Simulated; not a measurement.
# ThP: equation of state

How stiff is ThP, and at what volume does the pressure vanish? The cell is scaled evenly, atoms carried along, and solved with LAPW, PAW and all-electron datasets made for the crystal.

Method: DFT PBE, scalar-relativistic.

## Step 1: The starting structure

It takes space group Fm-3m (No. 225, cubic). Conventional cell: a = 5.827 Å, b = 5.827 Å, c = 5.827 Å, α = 90.00°, β = 90.00°, γ = 90.00°. Th (site symmetry m-3m) is surrounded by 6 P at 2.91 Å. P (site symmetry m-3m) has 6 Th at 2.91 Å as nearest neighbours.

Coordinates:

```xyz
2
Lattice="0.0000 2.9135 2.9135 2.9135 0.0000 2.9135 2.9135 2.9135 0.0000" Properties=species:S:1:pos:R:3 pbc="T T T"
Th    0.0000    0.0000    0.0000
P     2.9135    2.9135    2.9135
```

The structure is an experimental refinement, used without relaxation.

Atoms are numbered in the order of the input: Th1, P2.

## Step 2: Volume × 0.9405, LAPW

Input file input.yaml:

```yaml
crystal:
  lattice:
    - [0.0, 2.8545300707, 2.8545300707]
    - [2.8545300707, 0.0, 2.8545300707]
    - [2.8545300707, 2.8545300707, 0.0]
  atoms:
    - { symbol: Th, position: [0.0, 0.0, 0.0] }
    - { symbol: P, position: [0.5, 0.5, 0.5] }
kpoints:
  mp_grid: { grid: [11, 11, 11] }
scf:
  occupations: { method: fermi_dirac, width: 0.03 }
hamiltonian:
  xc: pbe
  pseudopotentials: { kind: all_electron, lapw: { basis_error: 0.0005 } }
output:
  forces: true
  stress: true
  eigenvalues: true
```

Log, shortened:

```text
LAPW: plane waves up to 6.990 Å⁻¹, error target 5.0e-4 eV per atom; small_component_spin mean_spin; P in spheres of 1.272 Å, 13 of its electrons in bands, Dirac shells []; Th in spheres of 1.583 Å, 30 of its electrons in bands, Dirac shells []
[...]
Pseudopotentials: kind: all_electron
Pseudopotential: Th, LAPW, valence charge 30, Koelling and Harmon's equation, gaussian nucleus
Pseudopotential: P, LAPW, valence charge 13, Koelling and Harmon's equation, gaussian nucleus
Functional definition: PBE
[...]
Crystal: 2 atoms, lattice volume = 46.519 Å³
Basis set: ecut = 186.15700378471354 eV, 283 PW (Γ), exchange–correlation at level 2
Bands: 26, of which v1, the nominal top of the filled ones, is band 22 counted from 1 (21 counted from 0)
Symmetry: 48 space group operations
Space group: Fm-3m (ITA 225), of the structure as read, at distance tolerance 3.6e-5 Å
k-points: 56 of 1331
[...]
SCF iter   1: F=—  HF=-728615.039847 eV  |F-HF|=—  |Δ(HF+E_count)|=         —  Δρ=3.05e-2  dr2=8.76e-1  ethr=2.04e-3  ⟨swp⟩=2.0  Hψ=9593  notcnv=0
[...]
the basis was enlarged: its passes take 317.1 KiB over the memory plan, 1 of 1 planned eigensolver slots
[...]
SCF iter   7: F=-728614.807977 eV  HF=-728614.807977 eV  |F-HF|=2.93e-8  |Δ(HF+E_count)|=   1.83e-6  Δρ=6.34e-6  dr2=1.42e-8  ethr=4.55e-9  ⟨swp⟩=2.7  Hψ=4459  notcnv=0
[...]
SCF converged after 7 iterations
Free energy (F): -728614.807977 eV
[...]
E sigma→0 (E₀):  -728614.805985 eV
Entropy (-TS):   -0.003985 eV (-1.992 meV/atom)
Fermi energy:    18.175824 eV
[...]
--- Forces (eV/Å), atoms counted from 1 ---
  atom   1  Th    -0.00000000    -0.00000000     0.00000000
  atom   2  P      0.00000000     0.00000000     0.00000000
[...]
--- Stress (GPa, compression-positive) ---
       10.229069      -0.000000      -0.000000
       -0.000000      10.229069      -0.000000
       -0.000000      -0.000000      10.229069
  P = ⅓ Tr σ = 10.2291 GPa (102.291 kbar)
--- Band table (eV; the first three rows and the last of 56) ---
  k-point 0: bands = ["-257.0269", "-164.8209", "-164.8209", "-164.8209", "-149.3896", "-99.8565", "-99.8565", "-99.8565", "-65.4297", "-65.4297", "-65.4297", "-65.4274", "-65.4274", "-21.0495", "1.2473", "1.2473", "1.2473", "7.0030", "16.5399", "16.5399", "16.5399", "18.3639", "18.3639", [...]
[...]
```

Wall time 7.4 s (1 thread, shared host).

Result: pressure 10.23 GPa; no gap.

## Step 3: Volume × 0.9405, PAW

Changes to input.yaml since step 2:

```diff
@@ -14,3 +14,3 @@
   xc: pbe
-  pseudopotentials: { kind: all_electron, lapw: { basis_error: 0.0005 } }
+  pseudopotentials: { kind: paw }
 output:
@@ -19 +19,2 @@
   eigenvalues: true
+  efg: { contact_densities: true }
```

Log, shortened:

```text
Th: output.efg is read without spin–orbit coupling, which moves field gradients at and beside such atoms by some per cent and up to a factor of two; PAW files take it under magnetization.noncollinear and magnetization.spin_orbit
[...]
Pseudopotentials: kind: paw
Pseudopotential: Th, paw, valence charge 12, recommended cutoff 420 eV (normal)
Pseudopotential: P, paw, valence charge 5, recommended cutoff 420 eV (normal)
[... 1 set-up line as earlier in the session ...]
[...]
Crystal: 2 atoms, lattice volume = 46.519 Å³
Basis set: ecut = 420 eV, 941 PW (Γ), exchange–correlation on 54×54×54 points (8 copies of the dense FFT grid, shifted against one another)
Bands: 13, of which v1, the nominal top of the filled ones, is band 9 counted from 1 (8 counted from 0)
[... 2 set-up lines as earlier in the session ...]
k-points: 56 of 1331
[...]
--- Forces (eV/Å), atoms counted from 1 ---
  atom   1  Th    -0.00000000     0.00000000    -0.00000000
  atom   2  P      0.00000000    -0.00000000    -0.00000000
[...]
--- Stress (GPa, compression-positive) ---
       10.181953       0.000000       0.000000
        0.000000      10.181953      -0.000000
       -0.000000       0.000000      10.181953
  P = ⅓ Tr σ = 10.1820 GPa (101.820 kbar)
--- PAW observables at the nuclei: V_zz in 10²¹ V/m², potentials from the cell's mean, atoms counted from 1 ---
  atom   1  Th V_zz =    -0.000000   η = 0.0000   by run symmetry: forbidden
            electrostatic potential = -20419.969963 V   contact ρ = 31074682.051160 e/Å³
  atom   2  P  V_zz =    +0.000000   η = 0.0000   by run symmetry: forbidden
            electrostatic potential = -1504.625531 V   contact ρ = 16019.446351 e/Å³
--- Band table (eV; the first three rows and the last of 56) ---
  k-point 0: bands = ["-25.1977", "-2.8982", "-2.8982", "-2.8982", "2.8615", "12.3971", "12.3971", "12.3971", "14.2211", "14.2211", "14.2211", "15.4082", "15.4472"]
[...]
```

Wall time 3.6 s (1 thread, shared host).

Result: pressure 10.18 GPa; no gap.

## Step 4: Volume × 0.9405, crystal datasets

Changes to input.yaml since step 3:

```diff
@@ -14,3 +14,3 @@
   xc: pbe
-  pseudopotentials: { kind: paw }
+  pseudopotentials: { kind: all_electron, datasets: crystal }
 output:
```

Log, shortened:

```text
[...]
Th: output.efg is read without spin–orbit coupling, which moves field gradients at and beside such atoms by some per cent and up to a factor of two; PAW files take it under magnetization.noncollinear and magnetization.spin_orbit
[...]
[... 1 set-up line as earlier in the session ...]
Pseudopotential: Th, paw, valence charge 12, recommended cutoff 280 eV (normal), Koelling and Harmon's equation, gaussian nucleus
Pseudopotential: P, paw, valence charge 5, recommended cutoff 280 eV (normal), Koelling and Harmon's equation, gaussian nucleus
[... 1 set-up line as earlier in the session ...]
[...]
Crystal: 2 atoms, lattice volume = 46.519 Å³
Basis set: ecut = 280 eV, 531 PW (Γ), exchange–correlation on 48×48×48 points (8 copies of the dense FFT grid, shifted against one another)
Bands: 13, of which v1, the nominal top of the filled ones, is band 9 counted from 1 (8 counted from 0)
[... 1 set-up line as earlier in the session ...]
[...]
--- Forces (eV/Å), atoms counted from 1 ---
  atom   1  Th    -0.00000000     0.00000000     0.00000000
  atom   2  P      0.00000000    -0.00000000    -0.00000000
[...]
--- Stress (GPa, compression-positive) ---
       10.228538      -0.000000       0.000000
       -0.000000      10.228538       0.000000
        0.000000       0.000000      10.228538
  P = ⅓ Tr σ = 10.2285 GPa (102.285 kbar)
--- PAW observables at the nuclei: V_zz in 10²¹ V/m², potentials from the cell's mean, atoms counted from 1 ---
  atom   1  Th V_zz =    -0.000000   η = 0.0000   by run symmetry: forbidden
            electrostatic potential = -20420.074795 V   contact ρ = 31047143.034063 e/Å³
  atom   2  P  V_zz =    -0.000000   η = 0.0000   by run symmetry: forbidden
            electrostatic potential = -1504.326198 V   contact ρ = 16032.400038 e/Å³
--- Band table (eV; the first three rows and the last of 56) ---
  k-point 0: bands = ["-21.0493", "1.2474", "1.2474", "1.2474", "7.0029", "16.5398", "16.5398", "16.5398", "18.3639", "18.3639", "18.3639", "19.5555"]
[...]
```

It took 6.9 s on 1 thread, shared host.

In short: pressure 10.23 GPa; no gap.

## Step 5: Volume × 0.98, LAPW

Input file input.yaml:

```yaml
crystal:
  lattice:
    - [0.0, 2.8939457195, 2.8939457195]
    - [2.8939457195, 0.0, 2.8939457195]
    - [2.8939457195, 2.8939457195, 0.0]
  atoms:
    - { symbol: Th, position: [0.0, 0.0, 0.0] }
    - { symbol: P, position: [0.5, 0.5, 0.5] }
kpoints:
  mp_grid: { grid: [11, 11, 11] }
scf:
  occupations: { method: fermi_dirac, width: 0.03 }
hamiltonian:
  xc: pbe
  pseudopotentials: { kind: all_electron, lapw: { basis_error: 0.0005 } }
output:
  forces: true
  stress: true
  eigenvalues: true
```

Log, shortened:

```text
LAPW: plane waves up to 6.880 Å⁻¹, error target 5.0e-4 eV per atom; small_component_spin mean_spin; P in spheres of 1.291 Å, 13 of its electrons in bands, Dirac shells []; Th in spheres of 1.603 Å, 30 of its electrons in bands, Dirac shells []
[...]
[... 4 set-up lines as earlier in the session ...]
[...]
Crystal: 2 atoms, lattice volume = 48.473 Å³
Basis set: ecut = 180.3329932153078 eV, 283 PW (Γ), exchange–correlation at level 2
Bands: 26, of which v1, the nominal top of the filled ones, is band 22 counted from 1 (21 counted from 0)
[... 2 set-up lines as earlier in the session ...]
k-points: 56 of 1331
[...]
the basis was enlarged: its passes take 2.6 MiB over the memory plan, 1 of 1 planned eigensolver slots
[...]
SCF iter   8: F=-728614.895864 eV  HF=-728614.895864 eV  |F-HF|=9.31e-9  |Δ(HF+E_count)|=   2.58e-7  Δρ=3.01e-6  dr2=7.52e-9  ethr=2.89e-9  ⟨swp⟩=2.7  Hψ=4473  notcnv=0
[...]
SCF converged after 8 iterations
Free energy (F): -728614.895864 eV
[...]
E sigma→0 (E₀):  -728614.893905 eV
Entropy (-TS):   -0.003919 eV (-1.959 meV/atom)
Fermi energy:    17.420515 eV
[...]
--- Forces (eV/Å), atoms counted from 1 ---
  atom   1  Th    -0.00000000    -0.00000000    -0.00000000
  atom   2  P      0.00000000    -0.00000000    -0.00000000
[...]
--- Stress (GPa, compression-positive) ---
        4.386505       0.000000      -0.000000
        0.000000       4.386505       0.000000
       -0.000000       0.000000       4.386505
  P = ⅓ Tr σ = 4.3865 GPa (43.865 kbar)
--- Band table (eV; the first three rows and the last of 56) ---
[... band rows left out ...]
[...]
```

Run time: 8.2 s. Hardware: 1 thread, shared host.

In short: pressure 4.39 GPa; no gap.

## Step 6: Volume × 0.98, PAW

Changes to input.yaml since step 5:

```diff
@@ -14,3 +14,3 @@
   xc: pbe
-  pseudopotentials: { kind: all_electron, lapw: { basis_error: 0.0005 } }
+  pseudopotentials: { kind: paw }
 output:
@@ -19 +19,2 @@
   eigenvalues: true
+  efg: { contact_densities: true }
```

Log, shortened:

```text
Th: output.efg is read without spin–orbit coupling, which moves field gradients at and beside such atoms by some per cent and up to a factor of two; PAW files take it under magnetization.noncollinear and magnetization.spin_orbit
[...]
[... 4 set-up lines as earlier in the session ...]
[...]
Crystal: 2 atoms, lattice volume = 48.473 Å³
Basis set: ecut = 420 eV, 941 PW (Γ), exchange–correlation on 60×60×60 points (8 copies of the dense FFT grid, shifted against one another)
Bands: 13, of which v1, the nominal top of the filled ones, is band 9 counted from 1 (8 counted from 0)
[... 2 set-up lines as earlier in the session ...]
k-points: 56 of 1331
[...]
--- Forces (eV/Å), atoms counted from 1 ---
  atom   1  Th    -0.00000000     0.00000000     0.00000000
  atom   2  P      0.00000000    -0.00000000     0.00000000
[...]
--- Stress (GPa, compression-positive) ---
        4.339099       0.000000      -0.000000
        0.000000       4.339099      -0.000000
        0.000000      -0.000000       4.339099
  P = ⅓ Tr σ = 4.3391 GPa (43.391 kbar)
--- PAW observables at the nuclei: V_zz in 10²¹ V/m², potentials from the cell's mean, atoms counted from 1 ---
  atom   1  Th V_zz =    -0.000000   η = 0.0000   by run symmetry: forbidden
            electrostatic potential = -20418.907374 V   contact ρ = 31074670.399725 e/Å³
  atom   2  P  V_zz =    +0.000000   η = 0.0000   by run symmetry: forbidden
            electrostatic potential = -1503.689029 V   contact ρ = 16019.431167 e/Å³
--- Band table (eV; the first three rows and the last of 56) ---
  k-point 0: bands = ["-25.9799", "-3.6763", "-3.6763", "-3.6763", "2.3491", "11.7955", "11.7955", "11.7955", "13.6347", "13.6347", "13.6347", "14.7464", "14.7913"]
[...]
```

It took 3.7 s on 1 thread, shared host.

This run gives: pressure 4.34 GPa; no gap.

[end of part 1 of 2]
